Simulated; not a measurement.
# HgTe: under pressure, part 2 of 2

This session takes HgTe and sets out to put it under pressure.

DFT PBEsol, scalar-relativistic, plane waves, PAW. The steps go on from the part before.

## (3) Variant: symmetry.detect false, ecutwfc 350 eV, occupations.width 0.05

Input file input.yaml:

```yaml
crystal:
  lattice:
    - [0.0, 2.9946639521, 2.9946639521]
    - [2.9946639521, 0.0, 2.9946639521]
    - [2.9946639521, 2.9946639521, 0.0]
  atoms:
    - { symbol: Hg, position: [0.0, 0.0, 0.0] }
    - { symbol: Te, position: [0.75, 0.75, 0.75] }
  symmetry: { detect: false }
basis:
  ecutwfc: "350 eV"
kpoints:
  mp_grid: { grid: [12, 12, 12] }
hamiltonian:
  xc: pbesol
scf:
  occupations: { method: fermi_dirac, width: 0.05 }
output:
  forces: true
  eigenvalues: true
  stress: true
```

The run is started by

```
dft run input.yaml --threads 1 --pin off --max-ram 3072MiB --backend cpu --events-out ev --progress --plain --runs-dir out
```

Output, shortened:

```text
Warning: basis.ecutwfc = 350 eV is below the records' recommended 420 eV, and the density's cutoff is lower with it unless basis.ecutrho_ratio is high enough to keep the records' density cutoff: compare with a run at a higher cutoff
Warning: RAYON_NUM_THREADS=1 ignored (pool sized by the plan → 1); use --threads N
[...]
Pseudopotentials: kind: paw
Pseudopotential: Hg, paw, valence charge 20, recommended cutoff 420 eV (normal), Hg.paw
Pseudopotential: Te, paw, valence charge 16, recommended cutoff 420 eV (normal), Te.paw
Functional definition: PBEsol
[...]
Crystal: 2 atoms, lattice volume = 53.712 Å³
Basis set: ecut = 350 eV, 821 PW (Γ), exchange–correlation on 54×54×54 points (8 copies of the dense FFT grid, shifted against one another)
Bands: 22, of which v1, the nominal top of the filled ones, is band 18 counted from 1 (17 counted from 0)
Symmetry: 1 space group operations
k-points: 868 of 1728 (time reversal used)
[...]
SCF iter   1: F=—  HF=-20569.071416 eV  |F-HF|=—  |Δ(HF+E_count)|=         —  Δρ=3.34e-3  dr2=7.37e-3  ethr=1.77e-3  ⟨swp⟩=6.0  Hψ=91348  notcnv=0
[...]
SCF iter   6: F=-20569.068880 eV  HF=-20569.068880 eV  |F-HF|=1.04e-9  |Δ(HF+E_count)|=   9.24e-8  Δρ=2.18e-6  dr2=2.38e-9  ethr=2.29e-10  ⟨swp⟩=3.0  Hψ=70474  notcnv=0
[...]
SCF converged after 6 iterations
Free energy (F): -20569.068880 eV
[...]
E sigma→0 (E₀):  -20569.068779 eV
Entropy (-TS):   -0.000203 eV (-0.101 meV/atom)
Fermi energy:    12.892603 eV
[...]
--- Forces (eV/Å), atoms counted from 1 ---
  atom   1  Hg     0.00000020    -0.00000035     0.00000011
  atom   2  Te     0.00000002    -0.00000009     0.00000001
[...]
--- Stress (GPa, compression-positive) ---
       20.029200      -0.000000       0.000001
       -0.000000      20.029200      -0.000001
        0.000001      -0.000001      20.029200
  P = ⅓ Tr σ = 20.0292 GPa (200.292 kbar)
--- Band table (eV; the first three rows and the last of 868) ---
  k-point 0: bands = ["-103.3726", "-51.7844", "-51.7844", "-51.7844", "-24.7570", "-24.7570", "-24.7570", "-24.7343", "-24.7343", "-1.2063", "3.8125", "3.8125", "3.8125", "4.6691", "4.6691", "12.6051", "12.8269", "12.8269", "12.8269", "16.5053", "16.5053", "16.5053"]
[...]
```

Wall time 15 s (1 thread of AMD EPYC 9R45 (Zen 5), shared host); peak memory 1 GiB.

| run | ending | energy change | pressure (GPa) | gap (eV) | force (eV/Å) | cycles | time |
| --- | --- | --- | --- | --- | --- | --- | --- |
| step 2 | converged | 0 | 20.0 | 0.00 | 0.00 | 42 | 21 s |
| variant | converged | +3.9 meV/atom (σ→0) | 20.0 | 0.00 | 0.00 | 6 | 15 s |

Changing the use of symmetry, cutoff and smearing moves the energy by +3.9 meV/atom (σ→0 values). More than one kind of setting changed, and this run alone doesn't tell their shares apart. The log warns that the cutoff is under what these potentials recommend, so the shift holds truncation error. These settings are too coarse to quote as the system's properties.

## (4) Phonons at Γ at 20 GPa

Input file input.yaml:

```yaml
crystal:
  lattice:
    - [0.0, 2.9946639521, 2.9946639521]
    - [2.9946639521, 0.0, 2.9946639521]
    - [2.9946639521, 2.9946639521, 0.0]
  atoms:
    - { symbol: Hg, position: [0.0, 0.0, 0.0] }
    - { symbol: Te, position: [0.75, 0.75, 0.75] }
basis:
  ecutwfc: 420
kpoints:
  mp_grid: { grid: [12, 12, 12] }
hamiltonian:
  xc: pbesol
scf:
  occupations: { method: fermi_dirac, width: 0.15 }
output:
  eigenvalues: true
phonons:
  method: dfpt
  eigenvectors: true
```

The run is started by

```
dft run input.yaml --threads 1 --pin off --max-ram 3072MiB --backend cpu --events-out ev --progress --plain --runs-dir out
```

Output, shortened:

```text
Warning: RAYON_NUM_THREADS=1 ignored (pool sized by the plan → 1); use --threads N
zone centre: on kpoints.mp_grid the ground state, and the responses unless they are solved on pairs of k-points, stand on 163 of the mesh's 1728 k-points, reduced under 8 symmetry operations, with k and −k counted as one. Each operation leaves every solved displacement unchanged or reverses it
[...]
Pseudopotentials: kind: paw
Pseudopotential: Hg, paw, valence charge 20, recommended cutoff 420 eV (normal), Hg.paw
Pseudopotential: Te, paw, valence charge 16, recommended cutoff 420 eV (normal), Te.paw
Functional definition: PBEsol
[...]
Crystal: 2 atoms, lattice volume = 53.712 Å³
Basis set: ecut = 420 eV, 1067 PW (Γ), exchange–correlation on 60×60×60 points (8 copies of the dense FFT grid, shifted against one another)
Bands: 22, of which v1, the nominal top of the filled ones, is band 18 counted from 1 (17 counted from 0)
[...]
SCF iter   8: F=-20569.078546 eV  HF=-20569.078546 eV  |F-HF|=0.00e0  |Δ(HF+E_count)|=  8.73e-11  Δρ=6.05e-8  dr2=1.77e-12  ethr=1.00e-12  ⟨swp⟩=6.7  Hψ=16395  notcnv=0
[...]
SCF converged after 8 iterations
Free energy (F): -20569.078546 eV
[...]
E sigma→0 (E₀):  -20569.076667 eV
Entropy (-TS):   -0.003757 eV (-1.878 meV/atom)
Fermi energy:    13.073696 eV
[...]
--- Band table (eV; the first three rows and the last of 163) ---
[... band rows left out ...]
[...]
--- Phonons (Γ-DFPT): 2 representative perturbations + reference, on 163 of 1728 k-points (Σ response iterations 6) ---
  k mesh reduced under 8 symmetry operations, with k and −k counted as one. Each operation leaves every solved displacement unchanged or reverses it
  ASR residual: 9.181e-5 → 0.000e0 eV/Å²; symmetrization residual: 5.974e-5 eV/Å²
  ASR residual per site (eV/Å²): 7.17e-5 9.18e-5
  Γ frequencies (cm⁻¹): 0.00 0.00 0.00 180.57 180.57 180.57
  non-analytic LO–TO correction: not included (Born effective charges unavailable; polar crystals: no LO–TO splitting at Γ)
```

Wall time 19 s (1 thread of AMD EPYC 9R45 (Zen 5), shared host); peak memory 0.87 GiB.

The optical modes at Γ, the three translations left out (i: imaginary):

```csv
cm⁻¹,modes
181,3
```

## (5) The pressures side by side

– marks what wasn't computed in this session; modes, where two pressures or more have them, stand by rank, without the LO field. With fixed occupations a gap that closes under pressure can go unseen.

|  | 0 GPa | 20 GPa |
| --- | --- | --- |
| volume (Å³/atom) | 34.49 | 26.86 |
| gap on the mesh (eV) | 0.00 | 0.00 |

## (6) Outcome

The summary covers parts 1 to 2.

| quantity | value |
| --- | --- |
| optical modes at Γ at 20 GPa | 181 cm⁻¹ |
| volume at 20 GPa | 0.779 of that at rest |
| step 3, run with symmetry.detect false, ecutwfc 350 eV, occupations.width 0.05 (against step 2) | +3.9 meV/atom |

What this shows: At 20 GPa the volume is 22.1 % smaller. Other phases may be more stable at such pressures. Spin-orbit coupling is left out for Hg, Te. For a metal these values are sensitive to the k mesh.
